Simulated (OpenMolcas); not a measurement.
# SF6 (sulfur hexafluoride) at 3 levels

Wanted: a comparison of 3 runs (MP2/cc-pVDZ, MP2/cc-pCVDZ, RI-MP2/cc-pVTZ) of SF6 (sulfur hexafluoride). 

The results are computed with OpenMolcas 26.06.

**Experimental background.**

The fluorine K-edge absorption of SF₆ gas was measured by photoion yield, with the photon energy calibrated against the Kγ line of helium-like oxygen. The first resonance, a₁g, lies at 688.448 ± 0.06 eV [1]. Earlier measurements tabulated with it fall within about 0.6 eV on either side [1]. Further peaks follow at 692.082, 694.217 and 696.296 eV, each ± 0.06 eV [1], and a t₂g resonance at 699.446 eV [3]. The middle three are blends, so each maximum is better compared with a simulated band than with a single transition. The accompanying TDDFT spectrum was shifted to match the first resonance [3], and therefore does not test its absolute energy.

For F 1s ionisation, an earlier XPS value of 694.6 eV is quoted beside an edge energy about 2.4 eV higher from the calibrated work [1]. The XPS value is the closer to the usual figure of about 695 eV. If it holds, the 696.296 eV peak lies above the threshold.

Hard X-ray photoelectron spectra of the gas show states with two 1s holes and one electron promoted to an empty valence orbital. Relative to the neutral ground state, the fluorine peaks lie near 1478.5 and 1485.0 eV, and the sulphur peak near 5168.5 eV with a shoulder near 5171.0 eV, all ± 0.7 eV [4]. Relativity raises the sulphur energies appreciably, so a calculation must include it.

Potassium-ion energy loss in K + SF₆ collisions gives vertical electron affinities of −2.77 ± 0.14 and −6.33 ± 0.10 eV from fitted peaks [2]. The second is related to a dissociative attachment resonance near 5.4 eV that yields F⁻, a mismatch of 0.9 eV being considered acceptable [2].

A weak feature at lower energy loss gives 0.95 ± 0.11 eV, attributed to intact SF₆⁻ and found to agree with earlier adiabatic affinities [2]. Its reading as a vertical affinity is doubtful, because the S–F bonds lengthen markedly on attachment. An earlier adiabatic value of 0.32 ± 0.15 eV at 0 K, also quoted there [2], is far below the usual value of about 1.0 eV.

Sources

[1] "A new benchmark of soft X-ray transition energies of Ne, CO2, and SF6: paving a pathway towards ppm accuracy" (2022, doi:10.1140/epjd/s10053-022-00355-0)
[2] "SF6 Negative Ion Formation in Charge Transfer Experiments" (2024, doi:10.3390/molecules29174118)
[3] "A new benchmark of soft X-ray transition energies of Ne, CO$_2$, and SF$_6$: paving a pathway towards ppm accuracy" (2022, arXiv:2203.03725)
[4] "Cationic double K-hole pre-edge states of CS2 and SF6" (2017, doi:10.1038/s41598-017-13607-6)

The runs below aren't set against these values.

### Step 1. Starting point

SF6 has 7 atoms, charge 0, and is taken as a singlet. As SMILES, `FS(F)(F)(F)(F)F`. The shape is that of a GFN2-xTB optimisation.

Bond lengths: F1–S2 1.591 Å, S2–F3 1.590 Å, S2–F4 1.590 Å, S2–F5 1.590 Å, S2–F6 1.590 Å, S2–F7 1.590 Å. Some angles: F1–S2–F3 90.0°, F1–S2–F4 90.0°, F1–S2–F5 180.0°, F1–S2–F6 90.0°, F1–S2–F7 90.0°, F3–S2–F4 180.0°, F3–S2–F5 90.0°, F3–S2–F6 90.0°, F3–S2–F7 90.0°, F4–S2–F5 90.0°.

### Step 2. A single-point energy at MP2/cc-pVDZ (run 1)

job.input reads:

```
* F6S MP2

&GATEWAY
 BasLib=$CurrDir
 Coord
 7
 angstrom
 F       -0.575340      -1.329720       0.656500
 S       -0.000020       0.000060       0.000020
 F        1.183370       0.012840       1.061880
 F       -1.182600      -0.012690      -1.062560
 F        0.574230       1.329720      -0.655870
 F       -0.892920       0.873020       0.984420
 F        0.893280      -0.873220      -0.984390
 Basis=cc-pVDZ
 Group=NoSym

&SEWARD

&SCF
 PrOrbitals=1 1

&MBPT2
 Frozen=11
```

The basis set cc-pVDZ is read from a file made from the Basis Set Exchange's data (not shown).

Started as:

```bash
export MOLCAS_MEM=1860
pymolcas job.input > job.log
```

Log:

```text
--- Start Module: gateway ---
[...]
--- Stop Module: gateway /rc=_RC_ALL_IS_WELL_ ---
[...]
      Basis functions          102
[...]
--- Start Module: scf ---
[...]
       Convergence after  11 Iterations
[...]
::    Total SCF energy                               -994.0034388839
[...]
      Total spin, S                                     0.0000000000
[...]
      Total electronic charge=   70.000000
      Total            charge=   -0.000000
[...]
      Dipole Moment (debye):
      Origin of the operator (angstrom)=   -0.0000    0.0000    0.0000
                   X= -4.2038E-04               Y=  2.5622E-03               Z=  5.1286E-05           Total=  2.5970E-03
      Quadrupole Moment (debye*angstrom):
[...]
--- Stop Module: scf /rc=_RC_ALL_IS_WELL_ ---
[...]
--- Start Module: mbpt2 ---
[...]
WARNING!
Default frozen orbitals as non valence orbitals is overwritten by user input.
Default values:  11
[...]
       Reference weight ( Cref**2 )         =        0.77952
::    Total MBPT2 energy                             -995.3019981740
[...]
      Total MBPT2 calculations                           0.64      0.76
--- Stop Module: mbpt2 /rc=_RC_ALL_IS_WELL_ ---
[...]
```

Run time: 11 s. Hardware: 1 thread of Intel Xeon Platinum 8488C (Sapphire Rapids), shared host; peak memory 0.57 GiB.

### Step 3. The energy at MP2/cc-pCVDZ (run 2)

job.inp reads:

```
* F6S MP2
>>> EXPORT MOLCAS_PRINT=2
&GATEWAY
BasLib = $CurrDir
Coord
7
angstrom
F       -0.575340      -1.329720       0.656500
S       -0.000020       0.000060       0.000020
F        1.183370       0.012840       1.061880
F       -1.182600      -0.012690      -1.062560
F        0.574230       1.329720      -0.655870
F       -0.892920       0.873020       0.984420
F        0.893280      -0.873220      -0.984390
Basis = cc-pCVDZ
Group = NoSym
&SEWARD
&SCF
PrOrbitals = 1 1
&MBPT2
Frozen = 11
```

The basis set cc-pCVDZ is read from a file made from the Basis Set Exchange's data (not shown).

Started as:

```bash
export MOLCAS_MEM=1860
pymolcas job.inp > job.log
```

Log:

```text
--- Start Module: gateway ---
[...]
--- Stop Module: gateway /rc=_RC_ALL_IS_WELL_ ---
[...]
      Basis functions          135
[...]
--- Start Module: scf ---
[...]
       Convergence after  11 Iterations
[...]
::    Total SCF energy                               -994.0141933034
[...]
      Total spin, S                                     0.0000000000
[...]
      Total electronic charge=   70.000000
      Total            charge=   -0.000000
[...]
      Dipole Moment (debye):
      Origin of the operator (angstrom)=   -0.0000    0.0000    0.0000
                   X= -4.1966E-04               Y=  2.5669E-03               Z=  4.8680E-05           Total=  2.6015E-03
      Quadrupole Moment (debye*angstrom):
[...]
--- Stop Module: scf /rc=_RC_ALL_IS_WELL_ ---
[...]
--- Start Module: mbpt2 ---
[...]
WARNING!
Default frozen orbitals as non valence orbitals is overwritten by user input.
Default values:  11
[...]
       Reference weight ( Cref**2 )         =        0.77832
::    Total MBPT2 energy                             -995.3379176684
[...]
      Total MBPT2 calculations                           1.68      1.93
--- Stop Module: mbpt2 /rc=_RC_ALL_IS_WELL_ ---
[...]
```

It took 26 s on 1 thread of Intel Xeon Platinum 8488C (Sapphire Rapids), shared host; peak memory 1 GiB.

### Step 4. A single-point energy at RI-MP2/cc-pVTZ (RICD fitting) (run 3)

job.input reads:

```
* F6S RI-MP2

&GATEWAY
  BasLib
  $CurrDir
  Coord
  7
  angstrom
  F       -0.575340      -1.329720       0.656500
  S       -0.000020       0.000060       0.000020
  F        1.183370       0.012840       1.061880
  F       -1.182600      -0.012690      -1.062560
  F        0.574230       1.329720      -0.655870
  F       -0.892920       0.873020       0.984420
  F        0.893280      -0.873220      -0.984390
  Basis
  cc-pVTZ
  Group
  NoSym
  RICD

&SEWARD

&SCF
  PrOrbitals
  1 1

&MBPT2
  Frozen
  11
```

The basis set cc-pVTZ is read from a file made from the Basis Set Exchange's data (not shown).

Started as:

```bash
export MOLCAS_MEM=1860
pymolcas job.input > job.log
```

Log:

```text
--- Start Module: gateway ---
[...]
--- Stop Module: gateway /rc=_RC_ALL_IS_WELL_ ---
[...]
      Basis functions          214
[...]
--- Start Module: scf ---
[...]
       Convergence after  11 Iterations
[...]
::    Total SCF energy                               -994.2878128654
[...]
      Total spin, S                                     0.0000000000
[...]
      Total electronic charge=   70.000000
      Total            charge=   -0.000000
[...]
      Dipole Moment (debye):
      Origin of the operator (angstrom)=   -0.0000    0.0000    0.0000
                   X= -4.1785E-04               Y=  2.7271E-03               Z=  1.1834E-06           Total=  2.7589E-03
      Quadrupole Moment (debye*angstrom):
[...]
--- Stop Module: scf /rc=_RC_ALL_IS_WELL_ ---
[...]
--- Start Module: mbpt2 ---
[...]
WARNING!
Default frozen orbitals as non valence orbitals is overwritten by user input.
Default values:  11
[...]
       Reference weight ( Cref**2 )         =        0.74805
::    Total MBPT2 energy                             -996.0269863101
[...]
--- Stop Module: mbpt2 /rc=_RC_ALL_IS_WELL_ ---
[...]
```

It took 28 s on 1 thread of Intel Xeon Platinum 8488C (Sapphire Rapids), shared host; peak memory 0.28 GiB.

### Step 5. The series

| run | level | integral approximation | energy (Eh) | dipole moment (D) of the reference | HOMO energy (eV) | LUMO energy (eV) | wall time |
| --- | --- | --- | --- | --- | --- | --- | --- |
| 1 | MP2/cc-pVDZ | none | -995.301998 | 0.00 | -18.60 | 2.83 | 11 s |
| 2 | MP2/cc-pCVDZ | none | -995.337918 | 0.00 | -18.60 | 2.87 | 26 s |
| 3 | RI-MP2/cc-pVTZ (RICD fitting) | RICD | -996.026986 | 0.00 | -18.46 | 3.23 | 28 s |

### Step 6. Results

```
                                           quantity          value
                                run 3: total energy  -996.02699 Eh
          run 3: dipole moment (mean-field density)         0.00 D
         run 3: HOMO energy (Hartree–Fock orbitals)      -18.46 eV
         run 3: LUMO energy (Hartree–Fock orbitals)        3.23 eV
       run 3: HOMO–LUMO gap (Hartree–Fock orbitals)       21.69 eV
run 3: correlation energy (11 core orbitals frozen)    -1739.2 mEh
```

All runs together took 65 s, the longest 28 s.
